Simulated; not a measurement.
**HfN: symmetry broken, then relaxed**

The task, for HfN: disturb the structure and relax it again and break the symmetry and see whether a relaxation comes back.

Computed with an electronic-structure code (DFT PBEsol, scalar-relativistic, plane waves, PAW, unless a step's input says otherwise).

1 further run of the same task is left out (set aside as unsound or not needed).

## 1. The system as given

Symmetry: F-43m, No. 216, cubic system. The conventional cell has a = 4.867 Å, b = 4.867 Å, c = 4.867 Å, α = 90.00°, β = 90.00°, γ = 90.00°. Hf (site symmetry -43m) has 4 N at 2.11 Å in its first shell of neighbours. Around N (site symmetry -43m) lie 4 Hf at 2.11 Å.

Structure file:

```cif
data_structure
_symmetry_space_group_name_H-M 'F-43m'
_symmetry_Int_Tables_number 216
_cell_length_a 4.8671
_cell_length_b 4.8671
_cell_length_c 4.8671
_cell_angle_alpha 90.000
_cell_angle_beta 90.000
_cell_angle_gamma 90.000
_cell_volume 115.29
loop_
_atom_site_label
_atom_site_type_symbol
_atom_site_symmetry_multiplicity
_atom_site_Wyckoff_symbol
_atom_site_fract_x
_atom_site_fract_y
_atom_site_fract_z
_atom_site_occupancy
Hf1 Hf 4 a 0.00000 0.00000 0.00000 1
N1 N 4 c 0.25000 0.25000 0.25000 1
```

It goes back to an entry of the Materials Project, which need not be the stable form.

This cell was relaxed beforehand with the same method: volume 14.41 Å³/atom, gap on the mesh none (metal).

## 2. The reference cell

Reference values: F = -15979.5707 eV; pressure 0.12 GPa; largest force 0.000 eV/Å; gap on the mesh none (metal). It was computed beforehand with the settings of the runs below.

## 3. The disturbance

All atoms moved at random, sigma 0.02 Å a component. Displacements in the unstrained cell, with the mean shift removed:

```
atom  ux (Å)  uy (Å)  uz (Å)
 Hf1  -0.007   0.003   0.005
  N2   0.007  -0.003  -0.005
```

## 4. The disturbed cell, one point

input.yaml

```yaml
crystal:
  lattice:
    - [0.0, 2.4335341244, 2.4335341244]
    - [2.4335341244, 0.0, 2.4335341244]
    - [2.4335341244, 2.4335341244, 0.0]
  atoms:
    - { symbol: Hf, position: [0.0032166289, -0.0010263497, -0.001971712] }
    - { symbol: "N", position: [0.7467833711, 0.7510263497, 0.751971712] }
basis:
  ecutwfc: 420
kpoints:
  mp_grid: { grid: [12, 12, 12] }
hamiltonian:
  xc: pbesol
scf:
  occupations: { method: gaussian, width: 0.15 }
output:
  forces: true
  stress: true
  eigenvalues: true
  write_density: true
  write_potential: true
  elf: true
  volumetric_format: npy
```

Started as:

```
> dft run input.yaml --threads 2 --pin off --max-ram 5120MiB --backend cpu --events-out ev --progress --plain --runs-dir out
```

Standard output:

```text
Warning: RAYON_NUM_THREADS=2 ignored (pool sized by the plan → 2); use --threads N
Engine: dft, x86_64-unknown-linux-gnu
Pseudopotentials: kind: paw
Pseudopotential: Hf, paw, valence charge 26, recommended cutoff 420 eV (normal), Hf.paw
Pseudopotential: N, paw, valence charge 5, recommended cutoff 420 eV (normal), N.paw
Functional definition: PBEsol
  exchange = pbesol_x
  correlation = pbesol_c
Crystal: 2 atoms, lattice volume = 28.823 Å³
Basis set: ecut = 420 eV, 537 PW (Γ), exchange–correlation on 48×48×48 points (8 copies of the dense FFT grid, shifted against one another)
Bands: 20, of which v1, the nominal top of the filled ones, is band 16 counted from 1 (15 counted from 0)
Symmetry: 1 space group operations
Space group: P1 (ITA 1), of the structure as read, at distance tolerance 3.1e-5 Å
k-points: 868 of 1728 (time reversal used)
Non-local potential: Hf, projectors of the file, l = 0: 3, l = 1: 2, l = 2: 2, l = 3: 3
Non-local potential: N, projectors of the file, l = 0: 2, l = 1: 2, l = 2: 1
PAW form: soft (Blöchl's): semilocal exchange-correlation on the pseudo side does not see the compensation charge
PAW frozen core: Hf, regenerated for the run's functional, and the local potential with it (the file was generated under x = pbe(κ = 0.804, μ = 0.2195149727645171), c = pbe(β = 0.06672455060314922))
PAW frozen core: N, regenerated for the run's functional, and the local potential with it (the file was generated under x = pbe(κ = 0.804, μ = 0.2195149727645171), c = pbe(β = 0.06672455060314922))
PAW one-centre angular grid: Hf, 590 points (default); XC on 64 Gauss nodes
PAW one-centre angular grid: N, 110 points (default); XC on 64 Gauss nodes
Initial density: superposition of atomic densities (neutral atoms: chi_scale 0, normalization atom), corrected by the library's trained network
Initial wavefunctions: pseudopotential atomic-orbital guess
Functional: x = pbesol(κ = 0.804, μ = 0.12345679012345678), c = pbesol(β = 0.046)
SCF iter   1: F=—  HF=-15979.587636 eV  |F-HF|=—  |Δ(HF+E_count)|=         —  Δρ=1.63e-2  dr2=8.15e-2  ethr=1.77e-3  ⟨swp⟩=4.4  Hψ=66985  notcnv=0
preconditioner: auto → Kerker (q_TF=auto, 2.762 Å⁻¹)  [metal: Δε(μ)=0.001 eV  Ē_g=18.373 eV  σ=0.150 eV  W_gap=0.00  n_scr=14 (ndim 8)  ℏωp=37.2 eV  f_vac=0.003  D(μ)=0.96/eV (n_scr^D=8)]
SCF iter   2: F=—  HF=-15979.568748 eV  |F-HF|=—  |Δ(HF+E_count)|=   1.89e-2  Δρ=3.23e-3  dr2=3.01e-3  ethr=2.63e-4  ⟨swp⟩=1.4  Hψ=24998  notcnv=0  defer=65
SCF iter   3: F=—  HF=-15979.568570 eV  |F-HF|=—  |Δ(HF+E_count)|=   1.78e-4  Δρ=1.49e-3  dr2=4.61e-4  ethr=9.70e-6  ⟨swp⟩=2.5  Hψ=26742  notcnv=0  defer=65
SCF iter   4: F=—  HF=-15979.568655 eV  |F-HF|=—  |Δ(HF+E_count)|=   8.49e-5  Δρ=7.01e-4  dr2=1.40e-4  ethr=1.49e-6  ⟨swp⟩=2.0  Hψ=28845  notcnv=0  defer=65
SCF iter   5: F=—  HF=-15979.568618 eV  |F-HF|=—  |Δ(HF+E_count)|=   3.62e-5  Δρ=2.56e-4  dr2=2.22e-5  ethr=4.50e-7  ⟨swp⟩=2.0  Hψ=25512  notcnv=0  defer=65
SCF iter   6: F=—  HF=-15979.568623 eV  |F-HF|=—  |Δ(HF+E_count)|=   4.42e-6  Δρ=7.96e-5  dr2=1.96e-6  ethr=7.17e-8  ⟨swp⟩=2.3  Hψ=23542  notcnv=0  defer=65
SCF iter   7: F=—  HF=-15979.568623 eV  |F-HF|=—  |Δ(HF+E_count)|=   1.46e-7  Δρ=2.22e-5  dr2=1.06e-7  ethr=6.32e-9  ⟨swp⟩=2.0  Hψ=26919  notcnv=0  defer=65
SCF iter   8: F=-15979.568623 eV  HF=-15979.568623 eV  |F-HF|=3.99e-9  |Δ(HF+E_count)|=   1.12e-7  Δρ=4.57e-6  dr2=6.57e-9  ethr=3.23e-10  ⟨swp⟩=9.9  Hψ=116415  notcnv=0
SCF 1 converged in 8 iterations: F = -15979.568623 eV  dr2 = 6.57e-9
  Residual-converged pass: ⟨swp⟩=1.0  Hψ=20846  notcnv=0  max |occ|·‖R‖ = 7.1e-9 eV (tolerance 1.0e-8 eV)  dr2=6.57e-9  dr2_onsite=1.41e-8  max |Δocc| = 6.6e-11
SCF converged after 8 iterations
Free energy (F): -15979.568623 eV
Harris-Foulkes:  -15979.568623 eV  (|F-HF|=3.99e-9)
Internal energy: -15979.557849 eV  (E = F + TS)
E sigma→0 (E₀):  -15979.563236 eV
Entropy (-TS):   -0.010774 eV (-5.387 meV/atom)
Fermi energy:    18.204652 eV
--- Per-component energies (eV) ---
  E_band       = 18.035552
  E_kinetic    = 554.720953
  E_local      = -5584.299891  (includes V_loc(G=0)·N_el)
  E_nonlocal   = -1191.934295
  E_hartree    = 2591.130402
  E_xc         = -357.468391
  E_vxc        = -342.342815  (∫ρ·V_xc dr)
  E_paw        = -6930.166394  (= ΣΔE_a)
  E_vpaw       = 1399.633407  (= ΣTr[D̂ρ^β])
  E_aug_tail   = 0.000091  (compensation charges beyond the density's cutoff)
  E_ewald      = -5062.819514
  E_core_change = 1.279190  (= ΣΔE_core)
  E_smearing   = -0.010774  (= −TS)
  E_closure    = -0.000000  (closes the sum)
  Σ components = -15979.568623   (vs F -15979.568623, Δ=0.00e0)
--- Forces (eV/Å), atoms counted from 1 ---
  atom   1  Hf     0.16403160    -0.07306478    -0.12140448
  atom   2  N     -0.16402915     0.07306386     0.12140269
  max |Σ_I F_I| component: 2.45e-6 eV/Å
--- Stress (GPa, compression-positive) ---
        0.150507      -0.655031      -0.391466
       -0.655031       0.162842       0.885744
       -0.391466       0.885744       0.157324
  P = ⅓ Tr σ = 0.1569 GPa (1.569 kbar)
--- Band table (eV; the first three rows and the last of 868) ---
  k-point 0: bands = ["-44.1952", "-12.7796", "-12.7762", "-12.7752", "1.8276", "5.8574", "5.8581", "5.8583", "5.9324", "5.9351", "5.9361", "6.0076", "12.5940", "12.6312", "12.6464", "17.5838", "20.4430", "20.4433", "24.8505", "24.9156"]
  k-point 1: bands = ["-44.1936", "-12.8128", "-12.7840", "-12.7808", "1.9135", "5.8586", "5.8594", "5.8599", "5.9294", "5.9320", "5.9361", "6.0114", "12.4827", "12.6526", "12.6826", "17.9647", "20.3236", "20.3244", "24.6714", "25.0959"]
  k-point 2: bands = ["-44.1893", "-12.9127", "-12.7970", "-12.7936", "2.1429", "5.8605", "5.8641", "5.8648", "5.9216", "5.9241", "5.9363", "6.0197", "12.1892", "12.7945", "12.8125", "18.8636", "20.1079", "20.1174", "24.2560", "25.4006"]
  k-point 867: bands = ["-44.1713", "-13.3041", "-12.8499", "-12.8445", "2.9919", "5.8694", "5.8700", "5.8944", "5.9093", "5.9102", "5.9363", "5.9843", "12.4056", "13.2006", "13.2539", "19.7971", "20.8837", "21.0441", "22.4835", "23.5946"]
```

Wall time 34 s (2 threads of Intel Xeon Platinum 8259CL at 2.50GHz (Skylake/Cascade Lake), shared host); peak memory 0.8 GiB.

The maps below are laid out on this run's own conventional cell (a, b, c = 5.961, 3.442, 3.442 Å).

Density in a lattice plane of the grid's cell (edges 5.96 and 3.44 Å, at 0.000 of the third edge), which holds Hf and N.

Values in e/Å³, 6 rows by 12 columns:
```
 8.25  1.14  1.26  3.44  2.81  0.67  0.16  0.08  0.09  0.17  2.27 11.58
 0.36  0.72  2.85  3.51  1.16  0.21  0.07  0.06  0.08  0.17  0.67  0.87
 0.25  0.72  1.26  0.70  0.20  0.07  0.04  0.06  0.09  0.13  0.16  0.15
 0.38  1.10  0.85  0.21  0.08  0.06  0.07  0.08  0.11  0.13  0.13  0.16
 9.00 12.25  2.37  0.20  0.19  0.20  0.16  0.13  0.13  0.13  0.17  1.10
35.47 12.50  0.90  0.66  1.03  0.64  0.24  0.13  0.11  0.13  0.82 12.86
```
Columns run along the first of these edges and rows up along the second, over one cell in 12 and 6 even steps from the bottom left corner. Atoms in the plane (fractional): Hf at (0.00, 0.00), N at (0.25, 0.75).

ELF in the same plane.

Values, 6 rows by 12 columns:
```
0.81 0.28 0.75 0.41 0.63 0.75 0.30 0.16 0.12 0.06 0.51 0.84
0.14 0.70 0.62 0.37 0.80 0.49 0.09 0.06 0.06 0.06 0.30 0.39
0.43 0.72 0.79 0.73 0.42 0.09 0.04 0.06 0.12 0.18 0.20 0.22
0.14 0.27 0.22 0.07 0.06 0.08 0.09 0.16 0.40 0.60 0.53 0.21
0.82 0.83 0.52 0.07 0.40 0.48 0.30 0.30 0.53 0.60 0.21 0.42
0.75 0.82 0.25 0.72 0.81 0.75 0.43 0.30 0.40 0.18 0.33 0.84
```
Columns run along the first of these edges and rows up along the second, over one cell in 12 and 6 even steps from the bottom left corner. Atoms in the plane (fractional): Hf at (0.00, 0.00), N at (0.25, 0.75).

Both are smooth fields of the valence electrons: close to the nuclei they are not physical.

Maxima of ELF outside the ion cores: 0.82 in the shell around N, 0.6 Å from N; 0.65 between the atoms, 2.0 Å from Hf.

## 5. Relaxation of the disturbed structure

input.yaml, as its differences from that of step 4:

```diff
@@ -20,5 +20,5 @@
   eigenvalues: true
-  write_density: true
-  write_potential: true
-  elf: true
-  volumetric_format: npy
+relax:
+  adjacent_minimum: "off"
+  f_tol: 0.01
+  max_steps: 80
```

Started as:

```
> dft run input.yaml --threads 2 --pin off --max-ram 5120MiB --backend cpu --events-out ev --progress --plain --runs-dir out
```

Standard output:

```text
Warning: output.stress: scf.convergence.dr2_threshold = 1e-7 eV (the SCF's general default) is looser than the 2e-10 eV advised for a printed stress (1e-10 eV for each atom of the cell: 2). What an SCF threshold leaves in a stress goes as its square root, and in the free energy as the threshold itself, and one threshold admits the most on a small cell: of the crystals measured, under no hybrid functional and no lock of the moments, on runs that ended without the residual-converged pass, on stresses that held no estimate of that error, the worst erred by over 100 MPa in a component at 1e-7 eV an atom and by under 5 at 1e-10. Every solve of this run answers to scf.convergence.dr2_threshold, and the tensor of one is reported: a single SCF on the reported geometry and on this run's grids (its basis.xc_grid and basis.ecutrho_ratio typed), with scf.convergence.dr2_threshold at 2e-10 eV or tighter, prints it and tightens no other solve. Else set scf.convergence.dr2_threshold to 2e-10 eV or tighter. The threshold is an SCF's pass mark: one that does not reach it within its budget of iterations ends unconverged, or closes short of it on a stop that the run arms, and scf.convergence.dr2_threshold's page says what that costs each kind of run
Warning: RAYON_NUM_THREADS=2 ignored (pool sized by the plan → 2); use --threads N
Engine: dft, x86_64-unknown-linux-gnu
Pseudopotentials: kind: paw
Pseudopotential: Hf, paw, valence charge 26, recommended cutoff 420 eV (normal), Hf.paw
Pseudopotential: N, paw, valence charge 5, recommended cutoff 420 eV (normal), N.paw
Functional definition: PBEsol
  exchange = pbesol_x
  correlation = pbesol_c
Crystal: 2 atoms, lattice volume = 28.823 Å³
Basis set: ecut = 420 eV, 537 PW (Γ), exchange–correlation on 48×48×48 points (8 copies of the dense FFT grid, shifted against one another)
Bands: 20, of which v1, the nominal top of the filled ones, is band 16 counted from 1 (15 counted from 0)
Symmetry: 1 space group operations
Space group: P1 (ITA 1), of the structure as read, at distance tolerance 3.1e-5 Å
k-points: 868 of 1728 (time reversal used)
Non-local potential: Hf, projectors of the file, l = 0: 3, l = 1: 2, l = 2: 2, l = 3: 3
Non-local potential: N, projectors of the file, l = 0: 2, l = 1: 2, l = 2: 1
PAW form: soft (Blöchl's): semilocal exchange-correlation on the pseudo side does not see the compensation charge
PAW frozen core: Hf, regenerated for the run's functional, and the local potential with it (the file was generated under x = pbe(κ = 0.804, μ = 0.2195149727645171), c = pbe(β = 0.06672455060314922))
PAW frozen core: N, regenerated for the run's functional, and the local potential with it (the file was generated under x = pbe(κ = 0.804, μ = 0.2195149727645171), c = pbe(β = 0.06672455060314922))
PAW one-centre angular grid: Hf, 590 points (default); XC on 64 Gauss nodes
PAW one-centre angular grid: N, 110 points (default); XC on 64 Gauss nodes
Initial density: superposition of atomic densities (neutral atoms: chi_scale 0, normalization atom), corrected by the library's trained network
Initial wavefunctions: pseudopotential atomic-orbital guess
Functional: x = pbesol(κ = 0.804, μ = 0.12345679012345678), c = pbesol(β = 0.046)
SCF iter   1: F=—  HF=-15979.587636 eV  |F-HF|=—  |Δ(HF+E_count)|=         —  Δρ=1.63e-2  dr2=8.15e-2  ethr=1.77e-3  ⟨swp⟩=4.4  Hψ=66985  notcnv=0
preconditioner: auto → Kerker (q_TF=auto, 2.762 Å⁻¹)  [metal: Δε(μ)=0.001 eV  Ē_g=18.373 eV  σ=0.150 eV  W_gap=0.00  n_scr=14 (ndim 8)  ℏωp=37.2 eV  f_vac=0.003  D(μ)=0.96/eV (n_scr^D=8)]
SCF iter   2: F=—  HF=-15979.568748 eV  |F-HF|=—  |Δ(HF+E_count)|=   1.89e-2  Δρ=3.23e-3  dr2=3.01e-3  ethr=2.63e-4  ⟨swp⟩=1.4  Hψ=24998  notcnv=0  defer=65
SCF iter   3: F=—  HF=-15979.568570 eV  |F-HF|=—  |Δ(HF+E_count)|=   1.78e-4  Δρ=1.49e-3  dr2=4.61e-4  ethr=9.70e-6  ⟨swp⟩=2.5  Hψ=26742  notcnv=0  defer=65
SCF iter   4: F=—  HF=-15979.568657 eV  |F-HF|=—  |Δ(HF+E_count)|=   8.68e-5  Δρ=7.01e-4  dr2=1.40e-4  ethr=1.49e-6  ⟨swp⟩=2.0  Hψ=28845  notcnv=0  defer=65
SCF iter   5: F=—  HF=-15979.568621 eV  |F-HF|=—  |Δ(HF+E_count)|=   3.54e-5  Δρ=2.56e-4  dr2=2.22e-5  ethr=4.50e-7  ⟨swp⟩=2.0  Hψ=25512  notcnv=0  defer=65
SCF iter   6: F=-15979.568622 eV  HF=-15979.568623 eV  |F-HF|=1.14e-6  |Δ(HF+E_count)|=   1.64e-6  Δρ=8.32e-5  dr2=2.06e-6  ethr=8.06e-9  ⟨swp⟩=5.2  Hψ=83315  notcnv=0
SCF 1 converged in 6 iterations: F = -15979.568622 eV  dr2 = 2.06e-6
relax step   1: F+E_penalty+E_count = -15979.56862182 eV  Δ(F+E_penalty+E_count) = +0.000e0 eV  max|allowed force component| = 1.640e-1 eV/Å  Δτ_max = 0.0000 Å  (6 SCF iters, dr2 threshold 2.50e-6 eV, accepted)
Initial density: handed on by an earlier stage of this run
Initial wavefunctions: those handed on with the density
iter 1 solved again at ethr=6.45e-7 eV; its pass at ethr=3.10e-3 eV (dr2=2.00e-4 eV) is discarded
SCF iter   1: F=—  HF=-15979.570281 eV  |F-HF|=—  |Δ(HF+E_count)|=         —  Δρ=1.17e-3  dr2=2.02e-4  ethr=6.45e-7  ⟨swp⟩=1.6  Hψ=57656  notcnv=0  defer=189
preconditioner: auto → Kerker (q_TF=auto, 2.762 Å⁻¹)  [metal: Δε(μ)=0.005 eV  Ē_g=18.385 eV  σ=0.150 eV  W_gap=0.02  n_scr=14 (ndim 8)  ℏωp=37.2 eV  f_vac=0.008  D(μ)=0.98/eV (n_scr^D=8)]
SCF iter   2: F=—  HF=-15979.570233 eV  |F-HF|=—  |Δ(HF+E_count)|=   4.83e-5  Δρ=6.39e-4  dr2=7.27e-5  ethr=6.45e-7  ⟨swp⟩=1.0  Hψ=17134  notcnv=0  defer=189
SCF iter   3: F=—  HF=-15979.570206 eV  |F-HF|=—  |Δ(HF+E_count)|=   2.72e-5  Δρ=8.18e-5  dr2=1.47e-6  ethr=5.42e-9  ⟨swp⟩=5.8  Hψ=94538  notcnv=0
SCF iter   4: F=-15979.570204 eV  HF=-15979.570205 eV  |F-HF|=8.56e-7  |Δ(HF+E_count)|=   4.36e-7  Δρ=4.64e-5  dr2=4.89e-7  ethr=4.75e-9  ⟨swp⟩=5.9  Hψ=80819  notcnv=0
SCF 2 converged in 4 iterations: F = -15979.570204 eV  dr2 = 4.89e-7
relax step   2: F+E_penalty+E_count = -15979.57020436 eV  Δ(F+E_penalty+E_count) = -1.583e-3 eV  max|allowed force component| = 7.669e-2 eV/Å  Δτ_max = 0.0050 Å  (4 SCF iters, dr2 threshold 1.68e-6 eV, accepted)
SCF iter   1: F=—  HF=-15979.570721 eV  |F-HF|=—  |Δ(HF+E_count)|=         —  Δρ=1.04e-3  dr2=1.67e-4  ethr=5.30e-6  ⟨swp⟩=2.0  Hψ=44381  notcnv=0  defer=147
preconditioner: auto → Kerker (q_TF=auto, 2.762 Å⁻¹)  [metal: Δε(μ)=0.107 eV  Ē_g=18.384 eV  σ=0.150 eV  W_gap=0.35  n_scr=14 (ndim 8)  ℏωp=37.2 eV  f_vac=0.008  D(μ)=0.98/eV (n_scr^D=8)]
SCF iter   2: F=—  HF=-15979.570684 eV  |F-HF|=—  |Δ(HF+E_count)|=   3.68e-5  Δρ=5.72e-4  dr2=6.16e-5  ethr=5.39e-7  ⟨swp⟩=1.0  Hψ=24304  notcnv=0  defer=147
SCF iter   3: F=—  HF=-15979.570662 eV  |F-HF|=—  |Δ(HF+E_count)|=   2.21e-5  Δρ=8.64e-5  dr2=1.82e-6  ethr=1.99e-7  ⟨swp⟩=2.0  Hψ=27103  notcnv=0  defer=147
SCF iter   4: F=—  HF=-15979.570660 eV  |F-HF|=—  |Δ(HF+E_count)|=   1.58e-6  Δρ=5.93e-5  dr2=6.32e-7  ethr=1.19e-9  ⟨swp⟩=7.0  Hψ=87513  notcnv=0
SCF iter   5: F=-15979.570660 eV  HF=-15979.570660 eV  |F-HF|=2.95e-8  |Δ(HF+E_count)|=   1.07e-7  Δρ=1.47e-5  dr2=7.13e-8  ethr=1.19e-9  ⟨swp⟩=5.1  Hψ=75956  notcnv=0
SCF 3 converged in 5 iterations: F = -15979.570660 eV  dr2 = 7.13e-8
relax step   3: F+E_penalty+E_count = -15979.57065993 eV  Δ(F+E_penalty+E_count) = -4.556e-4 eV  max|allowed force component| = 4.272e-4 eV/Å  Δτ_max = 0.0045 Å  (5 SCF iters, dr2 threshold 3.68e-7 eV, accepted)
iter 1 solved again at ethr=2.30e-10 eV; its pass at ethr=3.10e-3 eV (dr2=7.14e-8 eV) is discarded
SCF iter   1: F=—  HF=-15979.570656 eV  |F-HF|=—  |Δ(HF+E_count)|=         —  Δρ=1.47e-5  dr2=7.14e-8  ethr=2.30e-10  ⟨swp⟩=1.0  Hψ=55552  notcnv=0
preconditioner: auto → Kerker (q_TF=auto, 2.762 Å⁻¹)  [metal: Δε(μ)=0.110 eV  Ē_g=18.385 eV  σ=0.150 eV  W_gap=0.36  n_scr=14 (ndim 8)  ℏωp=37.2 eV  f_vac=0.008  D(μ)=0.98/eV (n_scr^D=8)]
SCF iter   2: F=-15979.570660 eV  HF=-15979.570660 eV  |F-HF|=1.10e-8  |Δ(HF+E_count)|=   3.50e-6  Δρ=1.01e-5  dr2=3.70e-8  ethr=2.30e-10  ⟨swp⟩=4.0  Hψ=56315  notcnv=0
SCF 4 converged in 2 iterations: F = -15979.570660 eV  dr2 = 3.70e-8
relax step   4: F+E_penalty+E_count = -15979.57065995 eV  Δ(F+E_penalty+E_count) = -1.044e-8 eV  max|allowed force component| = 4.158e-4 eV/Å  Δτ_max = 0.0000 Å  (2 SCF iters, accepted)
SCF converged after 2 iterations
Free energy (F): -15979.570660 eV
Harris-Foulkes:  -15979.570660 eV  (|F-HF|=1.10e-8)
Internal energy: -15979.559614 eV  (E = F + TS)
E sigma→0 (E₀):  -15979.565137 eV
Entropy (-TS):   -0.011046 eV (-5.523 meV/atom)
Fermi energy:    18.205487 eV
--- Per-component energies (eV) ---
  E_band       = 18.037507
  E_kinetic    = 554.710147
  E_local      = -5584.182841  (includes V_loc(G=0)·N_el)
  E_nonlocal   = -1191.934501
  E_hartree    = 2591.070513
  E_xc         = -357.466028
  E_vxc        = -342.339822  (∫ρ·V_xc dr)
  E_paw        = -6930.166289  (= ΣΔE_a)
  E_vpaw       = 1399.642741  (= ΣTr[D̂ρ^β])
  E_aug_tail   = 0.000091  (compensation charges beyond the density's cutoff)
  E_ewald      = -5062.869897
  E_core_change = 1.279190  (= ΣΔE_core)
  E_smearing   = -0.011046  (= −TS)
  E_closure    = 0.000000  (closes the sum)
  Σ components = -15979.570660   (vs F -15979.570660, Δ=0.00e0)
--- Forces (eV/Å), atoms counted from 1 ---
  atom   1  Hf     0.00033928    -0.00018182    -0.00027702
  atom   2  N     -0.00049242     0.00024691     0.00038938
  max |Σ_I F_I| component: 1.53e-4 eV/Å
--- Stress (GPa, compression-positive) ---
        0.121287      -0.002188      -0.001387
       -0.002188       0.121291       0.002772
       -0.001387       0.002772       0.121289
  P = ⅓ Tr σ = 0.1213 GPa (1.213 kbar)
--- Band table (eV; the first three rows and the last of 868) ---
  k-point 0: bands = ["-44.1953", "-12.7769", "-12.7769", "-12.7768", "1.8277", "5.8580", "5.8580", "5.8580", "5.9346", "5.9346", "5.9346", "6.0075", "12.6236", "12.6237", "12.6237", "17.5847", "20.4437", "20.4437", "24.9483", "24.9484"]
  k-point 1: bands = ["-44.1937", "-12.8144", "-12.7816", "-12.7816", "1.9150", "5.8584", "5.8598", "5.8598", "5.9314", "5.9314", "5.9347", "6.0113", "12.4663", "12.6775", "12.6776", "17.9628", "20.3209", "20.3209", "24.7534", "25.1273"]
  k-point 2: bands = ["-44.1893", "-12.9151", "-12.7945", "-12.7945", "2.1480", "5.8602", "5.8646", "5.8646", "5.9234", "5.9235", "5.9350", "6.0194", "12.1747", "12.8177", "12.8178", "18.8553", "20.1017", "20.1017", "24.3265", "25.4148"]
  k-point 867: bands = ["-44.1713", "-13.3046", "-12.8471", "-12.8470", "2.9941", "5.8698", "5.8698", "5.8945", "5.9099", "5.9099", "5.9361", "5.9837", "12.4065", "13.2302", "13.2303", "19.7887", "20.9642", "20.9646", "22.4863", "23.5975"]
--- Relaxed structure (4 steps of the walk, 4 accepted, 0 SCFs on fresh bases) ---
  F+E_penalty+E_count = -15979.57065995 eV   max|allowed force component| = 4.158e-4 eV/Å
  atoms:
    - { symbol: Hf, position: [8.182798951350074e-6, -2.5120708794506202e-6, -4.5054759946065555e-6] }
    - { symbol: N, position: [0.7499918172010486, 0.7500025120708794, 0.750004505475995] }
```

Wall time 85 s (2 threads of Intel Xeon Platinum 8259CL at 2.50GHz (Skylake/Cascade Lake), shared host); peak memory 0.87 GiB.

Relaxation path:

```
step  energy from step 1 (eV/cell)  largest force component (eV/Å)
   1                        0.0000                          0.1640
   2                       -0.0016                          0.0767
   3                       -0.0020                          0.0004
   4                       -0.0020                          0.0004
```

Step 1 is the start.

## 6. The disturbance

All atoms moved at random, sigma 0.4 Å a component. Displacements in the unstrained cell, with the mean shift removed:

```
atom  ux (Å)  uy (Å)  uz (Å)
 Hf1  -0.165   0.071  -0.166
  N2   0.165  -0.071   0.166
```

[end of part 1 of 2]
